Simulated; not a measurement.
# C: single points about a listed cell

How do energy, forces, pressure and gap of C change under further strains and shifts, swapped elements? Each case is one self-consistent run.

Computed with an electronic-structure code (DFT PBE, scalar-relativistic, plane waves, PAW, unless a step's input says otherwise).

1 further run of the same task is left out (set aside as unsound or not needed).

## Step 1: Starting point

It takes space group Fmmm (No. 69, orthorhombic). Conventional cell: a = 2.456 Å, b = 4.254 Å, c = 6.696 Å, α = 90.00°, β = 90.00°, γ = 90.00°. C (site symmetry m2m) is surrounded by 3 C at 1.42 Å.

Coordinates:

```xyz
2
Lattice="0.0000 2.1270 3.3480 1.2280 0.0000 3.3480 1.2280 2.1270 0.0000" Properties=species:S:1:pos:R:3 pbc="T T T"
C     1.2280    0.7090    3.3480
C     1.2280    3.5450    3.3480
```

The structure comes from the Crystallography Open Database.

## Step 2: A change within a subgroup

Against the listed cell: strain xx, yy, zz, yz, xz, xy = +1.2, +2.6, +2.6, -2.0, +0.0, +0.0 %; atoms moved by 0.25 Å root mean square, at most 0.25 Å.

Input file input.yaml:

```yaml
crystal:
  lattice:
    - [0.0, 2.11500168, 3.39126924]
    - [1.24327632, -0.06696, 3.43380924]
    - [1.24327632, 2.18196168, -0.04254]
  atoms:
    - { symbol: C, position: [0.1085595508, 0.8233034664, 0.1766965336] }
    - { symbol: C, position: [0.8914404492, 0.1766965336, 0.8233034664] }
basis:
  ecutwfc: 420
kpoints:
  mp_grid: { grid: [14, 14, 14] }
hamiltonian:
  xc: pbe
scf:
  occupations: { method: gaussian, width: 0.02 }
output:
  forces: true
  stress: true
  eigenvalues: true
```

Started as:

```bash
$ dft run input.yaml --threads 1 --pin off --max-ram 1331MiB --backend cpu --events-out ev --progress --plain --runs-dir out
```

What it wrote, shortened:

```text
Warning: RAYON_NUM_THREADS=1 ignored (pool sized by the plan → 1); use --threads N
[...]
Pseudopotentials: kind: paw
Pseudopotential: C, paw, valence charge 4, recommended cutoff 420 eV (normal), C.paw
Functional definition: PBE
[...]
Crystal: 2 atoms, lattice volume = 18.623 Å³
Basis set: ecut = 420 eV, 357 PW (Γ), exchange–correlation on 54×50×36 points (8 copies of the dense FFT grid, shifted against one another)
Bands: 8, of which v1, the nominal top of the filled ones, is band 4 counted from 1 (3 counted from 0)
Symmetry: 4 space group operations
Space group: C2/m (ITA 12), of the structure as read, at distance tolerance 2.7e-5 Å
k-points: 744 of 2744
[...]
SCF iter   1: F=—  HF=-499.438874 eV  |F-HF|=—  |Δ(HF+E_count)|=         —  Δρ=6.67e-3  dr2=4.52e-3  ethr=1.77e-3  ⟨swp⟩=5.3  Hψ=39663  notcnv=0
[...]
SCF iter   6: F=-499.439914 eV  HF=-499.439914 eV  |F-HF|=1.90e-10  |Δ(HF+E_count)|=   9.59e-9  Δρ=9.11e-7  dr2=8.05e-11  ethr=4.56e-11  ⟨swp⟩=2.2  Hψ=19662  notcnv=0
the search or the solves at the SCF's close seem to have found levels that the self-consistency loop had missed (the run counts 1). By its estimate they hold under 1e-12 electrons; where the run keeps them, the occupations were computed again with them
[...]
SCF converged after 6 iterations
Free energy (F): -499.439914 eV
[...]
E sigma→0 (E₀):  -499.439904 eV
Entropy (-TS):   -0.000020 eV (-0.010 meV/atom)
Fermi energy:    5.986584 eV
[...]
--- Forces (eV/Å), atoms counted from 1 ---
  atom   1  C     -0.00000000     6.16615921     6.07492344
  atom   2  C      0.00000000    -6.16615921    -6.07492344
[...]
--- Stress (GPa, compression-positive) ---
       -2.295650      -0.000000      -0.000000
       -0.000000       0.383290     -24.264840
       -0.000000     -24.264837     -22.900022
  P = ⅓ Tr σ = -8.2708 GPa (-82.708 kbar)
--- Band table (eV; the first three rows and the last of 744) ---
  k-point 0: bands = ["-12.4972", "0.5185", "2.7166", "7.2895", "7.5329", "11.4366", "15.5013", "18.7703"]
[...]
```

It took 5.4 s on 1 thread of an x86-64 CPU, shared host; peak memory 0.57 GiB.

Sizes of the forces (eV/Å): C1 8.66, C2 8.66.

## Step 3: A change within a subgroup

What differs from the listed cell: strain xx, yy, zz, yz, xz, xy = -1.7, -7.5, -1.4, +0.0, +2.3, +0.0 %; atoms moved by 0.25 Å root mean square, at most 0.25 Å.

Input file input.yaml:

```yaml
crystal:
  lattice:
    - [0.07576524, 1.96666674, 3.30169716]
    - [1.2829752, 0.0, 3.3294868]
    - [1.20720996, 1.96666674, 0.02778964]
  atoms:
    - { symbol: C, position: [0.2254382181, 0.7745617819, 0.2254382181] }
    - { symbol: C, position: [0.7745617819, 0.2254382181, 0.7745617819] }
basis:
  ecutwfc: 420
kpoints:
  mp_grid: { grid: [14, 14, 14] }
hamiltonian:
  xc: pbe
scf:
  occupations: { method: gaussian, width: 0.02 }
output:
  forces: true
  stress: true
  eigenvalues: true
  populations: true
```

Started as:

```bash
$ dft run input.yaml --threads 1 --pin off --max-ram 1331MiB --backend cpu --events-out ev --progress --plain --runs-dir out
```

What it wrote, shortened:

```text
Warning: RAYON_NUM_THREADS=1 ignored (pool sized by the plan → 1); use --threads N
[...]
[... 3 set-up lines as earlier in the session ...]
[...]
Crystal: 2 atoms, lattice volume = 15.669 Å³
Basis set: ecut = 420 eV, 301 PW (Γ), exchange–correlation on 54×48×32 points (8 copies of the dense FFT grid, shifted against one another)
Bands: 8, of which v1, the nominal top of the filled ones, is band 4 counted from 1 (3 counted from 0)
[... 1 set-up line as earlier in the session ...]
Space group: C2/m (ITA 12), of the structure as read, at distance tolerance 2.5e-5 Å
k-points: 744 of 2744
[...]
SCF iter   1: F=—  HF=-497.807170 eV  |F-HF|=—  |Δ(HF+E_count)|=         —  Δρ=2.29e-2  dr2=4.09e-2  ethr=1.77e-3  ⟨swp⟩=5.7  Hψ=41979  notcnv=0
[...]
SCF iter   6: F=-497.799636 eV  HF=-497.799636 eV  |F-HF|=8.14e-10  |Δ(HF+E_count)|=   3.26e-8  Δρ=4.88e-6  dr2=2.68e-9  ethr=1.25e-9  ⟨swp⟩=6.2  Hψ=30069  notcnv=0
[...]
SCF converged after 6 iterations
Free energy (F): -497.799636 eV
[...]
E sigma→0 (E₀):  -497.799588 eV
Entropy (-TS):   -0.000096 eV (-0.048 meV/atom)
Fermi energy:    8.753812 eV
[...]
--- Forces (eV/Å), atoms counted from 1 ---
  atom   1  C      0.00000000    -8.24471261     0.00000000
  atom   2  C     -0.00000000     8.24471261    -0.00000000
[...]
--- Stress (GPa, compression-positive) ---
      190.898495      -0.000000       4.286493
       -0.000000      98.366330      -0.000000
        4.286493      -0.000000       4.710637
  P = ⅓ Tr σ = 97.9918 GPa (979.918 kbar)
--- Band table (eV; the first three rows and the last of 744) ---
  k-point 0: bands = ["-12.7760", "-0.6822", "0.4227", "11.0034", "12.2494", "14.0754", "21.6631", "23.4759"]
[...]
--- Löwdin populations: 2 sites ---
  site symbol       q [e]
     0      C      3.9543
     1      C      3.9543
  spilling = 0.011418 (of n_electrons = 8.000000)
```

It took 4.3 s on 1 thread of an x86-64 CPU, shared host; peak memory 0.53 GiB.

Site by site:

| atom | Löwdin electrons |
| --- | --- |
| C1 | 3.95 |
| C2 | 3.95 |

## Step 4: The same system, input altered

Edit input.yaml of step 3 so:

```diff
@@ -11,3 +11,3 @@
 kpoints:
-  mp_grid: { grid: [14, 14, 14] }
+  mp_grid: { grid: [14, 14, 14], kspacing: 0.3 }
 hamiltonian:
@@ -16,6 +16,6 @@
   occupations: { method: gaussian, width: 0.02 }
+  max_iter: 100
 output:
   forces: true
+  eigenvalues: true
   stress: true
-  eigenvalues: true
-  populations: true
```

Started as:

```bash
$ dft run input.yaml --threads 1 --pin off --max-ram 1331MiB --backend cpu --events-out ev --progress --plain --runs-dir out
```

What it wrote:

```text
Error: invalid value for `kpoints.mp_grid.kspacing`: mutually exclusive with `grid` — set one or the other
```

Wall time 0.03 s (1 thread, shared host); peak memory 0.12 GiB.

## Step 5: Reading the log

Nothing was computed: the input was turned down at the start. It says: «invalid value for `kpoints.mp_grid.kspacing`: mutually exclusive with `grid` — set one or the other»

Look at the input: kpoints.mp_grid.kspacing is 0.3. No mesh follows from the k-point block as it stands.

What to do: delete kpoints.mp_grid.kspacing.

## Step 6: Forces of step 3

Sizes of the forces (eV/Å): C1 8.24, C2 8.24.

## Step 7: A change within a subgroup

The change: strain xx, yy, zz, yz, xz, xy = +5.6, +3.8, -1.3, +0.0, -3.9, +0.0 %; atoms moved by 0.25 Å root mean square, at most 0.25 Å.

Edit input.yaml of step 3 so:

```diff
@@ -2,5 +2,5 @@
   lattice:
-    - [0.07576524, 1.96666674, 3.30169716]
-    - [1.2829752, 0.0, 3.3294868]
-    - [1.20720996, 1.96666674, 0.02778964]
+    - [-0.1315764, 2.20754949, 3.3034716]
+    - [1.16461444, 0.0, 3.2552112]
+    - [1.29619084, 2.20754949, -0.0482604]
   atoms:
@@ -21 +21,5 @@
   populations: true
+  write_density: true
+  write_potential: true
+  elf: true
+  volumetric_format: npy
```

Started as:

```bash
$ dft run input.yaml --threads 1 --pin off --max-ram 1331MiB --backend cpu --events-out ev --progress --plain --runs-dir out
```

What it wrote, shortened:

```text
Warning: RAYON_NUM_THREADS=1 ignored (pool sized by the plan → 1); use --threads N
[...]
[... 3 set-up lines as earlier in the session ...]
[...]
Crystal: 2 atoms, lattice volume = 18.877 Å³
Basis set: ecut = 420 eV, 381 PW (Γ), exchange–correlation on 54×48×36 points (8 copies of the dense FFT grid, shifted against one another)
Bands: 8, of which v1, the nominal top of the filled ones, is band 4 counted from 1 (3 counted from 0)
[... 2 set-up lines as earlier in the session ...]
k-points: 744 of 2744
[...]
SCF iter   1: F=—  HF=-499.121960 eV  |F-HF|=—  |Δ(HF+E_count)|=         —  Δρ=8.47e-3  dr2=7.31e-3  ethr=1.77e-3  ⟨swp⟩=5.3  Hψ=41012  notcnv=0
[...]
SCF iter   6: F=-499.122141 eV  HF=-499.122141 eV  |F-HF|=2.54e-10  |Δ(HF+E_count)|=   3.52e-9  Δρ=2.75e-6  dr2=6.97e-10  ethr=1.97e-10  ⟨swp⟩=5.8  Hψ=29528  notcnv=0
[...]
SCF converged after 6 iterations
Free energy (F): -499.122141 eV
[...]
E sigma→0 (E₀):  -499.122070 eV
Entropy (-TS):   -0.000142 eV (-0.071 meV/atom)
Fermi energy:    6.361962 eV
[...]
--- Forces (eV/Å), atoms counted from 1 ---
  atom   1  C      0.00000000    -4.40410041     0.00000000
  atom   2  C      0.00000000     4.40410041    -0.00000000
[...]
--- Stress (GPa, compression-positive) ---
       -7.537983       0.000000       0.526578
        0.000000      28.901534      -0.000000
        0.526577      -0.000000       4.350124
  P = ⅓ Tr σ = 8.5712 GPa (85.712 kbar)
--- Band table (eV; the first three rows and the last of 744) ---
  k-point 0: bands = ["-12.7657", "-2.3033", "0.1873", "6.8843", "10.6494", "11.6283", "16.1301", "16.6329"]
[...]
--- Löwdin populations: 2 sites ---
  site symbol       q [e]
     0      C      3.9598
     1      C      3.9598
  spilling = 0.010041 (of n_electrons = 8.000000)
```

It took 5.2 s on 1 thread of an x86-64 CPU, shared host; peak memory 0.57 GiB.

Per atom:

| atom | Löwdin electrons |
| --- | --- |
| C1 | 3.96 |
| C2 | 3.96 |

The maps below are laid out on this run's own conventional cell (a, b, c = 2.594, 4.415, 3.457 Å).

Density in a lattice plane of the grid's cell (edges 2.59 and 4.42 Å, at 1.000 of the third edge), which holds C.

Values in e/Å³, 12 rows by 8 columns:
```
0.97 0.83 0.60 0.47 0.44 0.47 0.60 0.83
1.61 1.71 1.55 1.38 1.24 1.38 1.55 1.71
1.77 2.16 2.27 2.16 1.77 2.16 2.27 2.16
1.24 1.38 1.55 1.71 1.61 1.71 1.55 1.38
0.44 0.47 0.60 0.83 0.97 0.83 0.60 0.47
0.19 0.22 0.32 0.48 0.58 0.48 0.32 0.22
0.44 0.47 0.60 0.83 0.97 0.83 0.60 0.47
1.24 1.38 1.55 1.71 1.61 1.71 1.55 1.38
1.77 2.16 2.27 2.16 1.77 2.16 2.27 2.16
1.61 1.71 1.55 1.38 1.24 1.38 1.55 1.71
0.97 0.83 0.60 0.47 0.44 0.47 0.60 0.83
0.58 0.48 0.32 0.22 0.19 0.22 0.32 0.48
```
Columns run along the first of these edges and rows up along the second, over one cell in 8 and 12 even steps from the bottom left corner. Atoms in the plane (fractional): C at (1.00, 0.77), C at (0.50, 0.27), C at (1.00, 0.23), C at (0.50, 0.73).

ELF in the same plane.

Ten even steps from '0' (0.04) to '9' (0.88):
```
77643211123467
66776654567776
24789865689874
01699842489961
01799710179971
24899610169984
56898742478986
45667766677765
11234677764321
00013467643100
11234677764321
45677766677665
56898742478986
24899610169984
01799710179971
01699842489961
24789865689874
66777654566776
77643211123467
76431000001346
```
Columns run along the first of these edges and rows up along the second, over one cell in 14 and 20 even steps from the bottom left corner. Atoms in the plane (fractional): C at (1.00, 0.77), C at (0.50, 0.27), C at (1.00, 0.23), C at (0.50, 0.73).

Both are smooth fields of the valence electrons: close to the nuclei they are not physical.

The highest ELF values outside the cores: 0.90 on the C–C line, 0.7 Å from C.

## Step 8: A distortion of lower symmetry

The change: strain xx, yy, zz, yz, xz, xy = -1.5, +0.0, +0.0, +0.0, +0.0, -0.7 %; atoms moved by 0.15 Å root mean square, at most 0.15 Å.

Input file input.yaml:

```yaml
crystal:
  lattice:
    - [-0.01516551, 2.12697873, 3.34907136]
    - [1.2097642, -0.00875564, 3.34907136]
    - [1.19459869, 2.11822309, 0.0]
  atoms:
    - { symbol: C, position: [0.0961471628, 0.9038528372, 0.2020116171] }
    - { symbol: C, position: [0.9038528372, 0.0961471628, 0.7979883829] }
basis:
  ecutwfc: 420
kpoints:
  mp_grid: { grid: [14, 14, 14] }
hamiltonian:
  xc: pbe
scf:
  occupations: { method: gaussian, width: 0.02 }
output:
  forces: true
  stress: true
  eigenvalues: true
  populations: true
  write_density: true
  write_potential: true
  elf: true
  volumetric_format: npy
```

Started as:

```bash
$ dft run input.yaml --threads 1 --pin off --max-ram 1331MiB --backend cpu --events-out ev --progress --plain --runs-dir out
```

What it wrote, shortened:

```text
Warning: RAYON_NUM_THREADS=1 ignored (pool sized by the plan → 1); use --threads N
[...]
[... 3 set-up lines as earlier in the session ...]
[...]
Crystal: 2 atoms, lattice volume = 17.234 Å³
Basis set: ecut = 420 eV, 325 PW (Γ), exchange–correlation on 54×48×36 points (8 copies of the dense FFT grid, shifted against one another)
Bands: 8, of which v1, the nominal top of the filled ones, is band 4 counted from 1 (3 counted from 0)
[... 1 set-up line as earlier in the session ...]
Space group: C2/m (ITA 12), of the structure as read, at distance tolerance 2.6e-5 Å
k-points: 744 of 2744
[...]
SCF iter   1: F=—  HF=-500.011950 eV  |F-HF|=—  |Δ(HF+E_count)|=         —  Δρ=1.15e-2  dr2=1.21e-2  ethr=1.77e-3  ⟨swp⟩=4.9  Hψ=40567  notcnv=0
[...]
SCF iter   6: F=-500.010555 eV  HF=-500.010555 eV  |F-HF|=1.54e-11  |Δ(HF+E_count)|=   2.65e-9  Δρ=1.32e-6  dr2=2.00e-10  ethr=3.29e-10  ⟨swp⟩=6.1  Hψ=30686  notcnv=0
[...]
SCF converged after 6 iterations
Free energy (F): -500.010555 eV
[...]
E sigma→0 (E₀):  -500.010506 eV
Entropy (-TS):   -0.000099 eV (-0.050 meV/atom)
Fermi energy:    7.431255 eV
[...]
--- Forces (eV/Å), atoms counted from 1 ---
  atom   1  C     -7.78247337     3.57368608     0.00000000
  atom   2  C      7.78247337    -3.57368608    -0.00000000
[...]
--- Stress (GPa, compression-positive) ---
       47.808745      34.941545      -0.000000
       34.941502      68.964748      -0.000000
       -0.000000      -0.000000       3.039996
  P = ⅓ Tr σ = 39.9378 GPa (399.378 kbar)
--- Band table (eV; the first three rows and the last of 744) ---
  k-point 0: bands = ["-12.8614", "-0.0330", "0.1487", "9.3155", "10.2117", "11.5718", "19.5246", "20.3069"]
[...]
--- Löwdin populations: 2 sites ---
  site symbol       q [e]
     0      C      3.9587
     1      C      3.9587
  spilling = 0.010332 (of n_electrons = 8.000000)
```

Run time: 5.8 s. Hardware: 1 thread of an x86-64 CPU, shared host; peak memory 0.55 GiB.

Site by site:

| atom | Löwdin electrons |
| --- | --- |
| C1 | 3.96 |
| C2 | 3.96 |

The maps below are laid out on this run's own conventional cell (a, b, c = 2.420, 6.698, 2.432 Å).

Density in a lattice plane of the grid's cell (edges 2.42 and 2.43 Å, at 0.000 of the third edge), which holds C.

Ten even steps from ' ' (0.18 e/Å³) to '@' (2.62 e/Å³):
```
@@%%##**==--::..                ..::--==++##%%@@
@@%%##++==--::..              ....::--++**##%%@@
%%##**++==--::..              ..::--==++####%%%%
####**++==--::....        ....::::--++**####%%%%
##****++==--::::..............::--==++**########
####**++++==--::..........::::--==++++****######
%%%%##**++==----::::::::::::--====++******####%%
@@%%%%##**++==------::::------==++++****####%%@@
@@@@%%##**++++====----------====++++++**##%%@@@@
@@@@@@%%##**++++======------======++++**##%%@@@@
@@@@@@%%##**++++++====----------====++++**##%%@@
@@@@%%####****++++==------::::------==++**##%%%%
%%%%####******++====--::::::::::::----==++**##%%
########****++++==--::::..........::--==++++**##
##########**++==--::..............::::--==++****
##%%%%####**++--::::....        ....::--==++**##
%%%%%%####++==--::..              ..::--==++**##
@@@@%%##**++--::....              ..::--==++##%%
@@@@%%##++==--::..                ..::--==**##%%
@@%%%%**++--::..                  ..::--++**%%%%
```
Columns run along the first of these edges and rows up along the second, over one cell in 24 and 20 even steps from the bottom left corner. Atoms in the plane (fractional): C at (0.90, 0.70), C at (0.10, 0.30).

ELF in the same plane.

Ten even steps from ' ' (0.02) to '@' (0.91):
```
@@@@%%%%##**++==::..        ..::==++##%%@@@@@@@@
%%######****++==::..      ....--++**##%%%%%%%%%%
++++++++++++++==--::......::::==++**######**++++
::--==++**++++==--::::::::--==++******++==----::
  ::==++******++==--------==++******++--..      
::==**##%%####**++++==++++**######++==::      ..
==**%%%%%%%%##**********##%%%%####++--..    ..--
%%%%@@@@@@%%####**####%%%%%%@@%%##++--::..::==**
@@@@@@@@%%##****####%%%%@@@@@@%%##++====--++**%%
@@@@@@%%****++**##%%@@@@@@@@@@%%##**++****%%@@@@
@@%%**++--====++##%%@@@@@@%%%%####****##%%@@@@@@
%%**==::..::--++##%%@@%%%%%%####**####%%@@@@@@%%
==--..    ..--++####%%%%##**********##%%%%%%%%**
::..      ::==++######**++++==++++**####%%##**==
        ..--++******++==--------==++******++==::
::::----==++******++==--::::::::--==++++**++==--
++++++**######**++==::::......::--==++++++++++++
%%%%%%%%%%%%##**++--....      ..::==++****######
@@@@@@@@@@%%##++==::..        ..::==++**##%%%%@@
@@@@@@@@@@##**++--::          ::--++**##@@@@@@@@
```
Columns run along the first of these edges and rows up along the second, over one cell in 24 and 20 even steps from the bottom left corner. Atoms in the plane (fractional): C at (0.90, 0.70), C at (0.10, 0.30).

Both are smooth fields of the valence electrons: close to the nuclei they are not physical.

Maxima of ELF outside the ion cores: 0.91 on the C–C line, 0.6 Å from C.

## Step 9: Changed: dispersion d3bj, pseudopotentials.kind nc, occupations.method cold, occupations.width 0.005, ecutwfc left out

Input file input.yaml:

```yaml
crystal:
  lattice:
    - [-0.01516551, 2.12697873, 3.34907136]
    - [1.2097642, -0.00875564, 3.34907136]
    - [1.19459869, 2.11822309, 0.0]
  atoms:
    - { symbol: C, position: [0.0961471628, 0.9038528372, 0.2020116171] }
    - { symbol: C, position: [0.9038528372, 0.0961471628, 0.7979883829] }
kpoints:
  mp_grid: { grid: [14, 14, 14] }
hamiltonian:
  xc: pbe
  dispersion: d3bj
  pseudopotentials: { kind: nc }
scf:
  occupations: { method: cold, width: 0.005 }
output:
  forces: true
  eigenvalues: true
  stress: true
```

Started as:

```bash
$ dft run input.yaml --threads 1 --pin off --max-ram 1331MiB --backend cpu --events-out ev --progress --plain --runs-dir out
```

What it wrote, shortened:

```text
Warning: RAYON_NUM_THREADS=1 ignored (pool sized by the plan → 1); use --threads N
[...]
Pseudopotentials: kind: nc
Pseudopotential: C, nc, valence charge 4, recommended cutoff 1115.666836 eV (normal), C.nc.paw
[... 1 set-up line as earlier in the session ...]
[...]
Crystal: 2 atoms, lattice volume = 17.234 Å³
Basis set: ecut = 1115.666836 eV, 1475 PW (Γ), exchange–correlation on 90×80×54 points (8 copies of the dense FFT grid, shifted against one another)
Bands: 8, of which v1, the nominal top of the filled ones, is band 4 counted from 1 (3 counted from 0)
[... 2 set-up lines as earlier in the session ...]
k-points: 744 of 2744
[...]
SCF iter   1: F=—  HF=-328.097102 eV  |F-HF|=—  |Δ(HF+E_count)|=         —  Δρ=1.56e-1  dr2=3.47e0  ethr=3.10e-3  ⟨swp⟩=6.5  Hψ=54573  notcnv=0
[...]
SCF iter   7: F=-326.542234 eV  HF=-326.542234 eV  |F-HF|=8.15e-9  |Δ(HF+E_count)|=   1.20e-8  S|Δr|=    0.00e0  Δρ=1.26e-5  dr2=1.59e-8  ethr=1.20e-9  ⟨swp⟩=3.9  Hψ=25047  notcnv=0
[...]
SCF converged after 7 iterations
Stability not checked: this state was not tested for a lower state beside it, because cold or Methfessel-Paxton smearing, or corrected tetrahedra, fill the levels in a way that the test cannot read (fill_not_monotonic; see scf.lower_state_search)
Free energy (F): -326.542234 eV
[...]
E sigma→0 (E₀):  -326.542236 eV
Entropy (-TS):   0.000004 eV (0.002 meV/atom)
Fermi energy:    7.441894 eV
[...]
--- Forces (eV/Å), atoms counted from 1 ---
  atom   1  C     -7.68077069     3.51329369     0.00000000
  atom   2  C      7.68077069    -3.51329369    -0.00000000
[...]
--- Stress (GPa, compression-positive) ---
       48.921587      33.972306      -0.000000
       33.972306      68.621269      -0.000000
       -0.000000      -0.000000      -0.518961
  P = ⅓ Tr σ = 39.0080 GPa (390.080 kbar)
--- Band table (eV; the first three rows and the last of 744) ---
  k-point 0: bands = ["-12.8523", "0.0032", "0.1783", "9.3290", "10.2312", "11.5869", "19.5706", "20.3507"]
[...]
```

Wall time 15 s (1 thread of an x86-64 CPU, shared host); peak memory 0.69 GiB.

| run | ending | energy change | pressure (GPa) | gap (eV) | force (eV/Å) | cycles | time |
| --- | --- | --- | --- | --- | --- | --- | --- |
| step 8 | converged | - | 39.9 | 0.00 | 8.56 | 6 | 5.8 s |
| variant | converged | not comparable | 39.0 | 0.00 | 8.45 | 7 | 15 s |

A change of potentials puts the total energy on another scale; the pressure goes from 39.9 to 39.0 GPa and the largest force goes from 8.56 to 8.45 eV/Å. The dispersion term, smearing and cutoff changed too.

## Step 10: Forces of step 8

Sizes of the forces (eV/Å): C1 8.56, C2 8.56.

(Continued in part 2 of 2.)
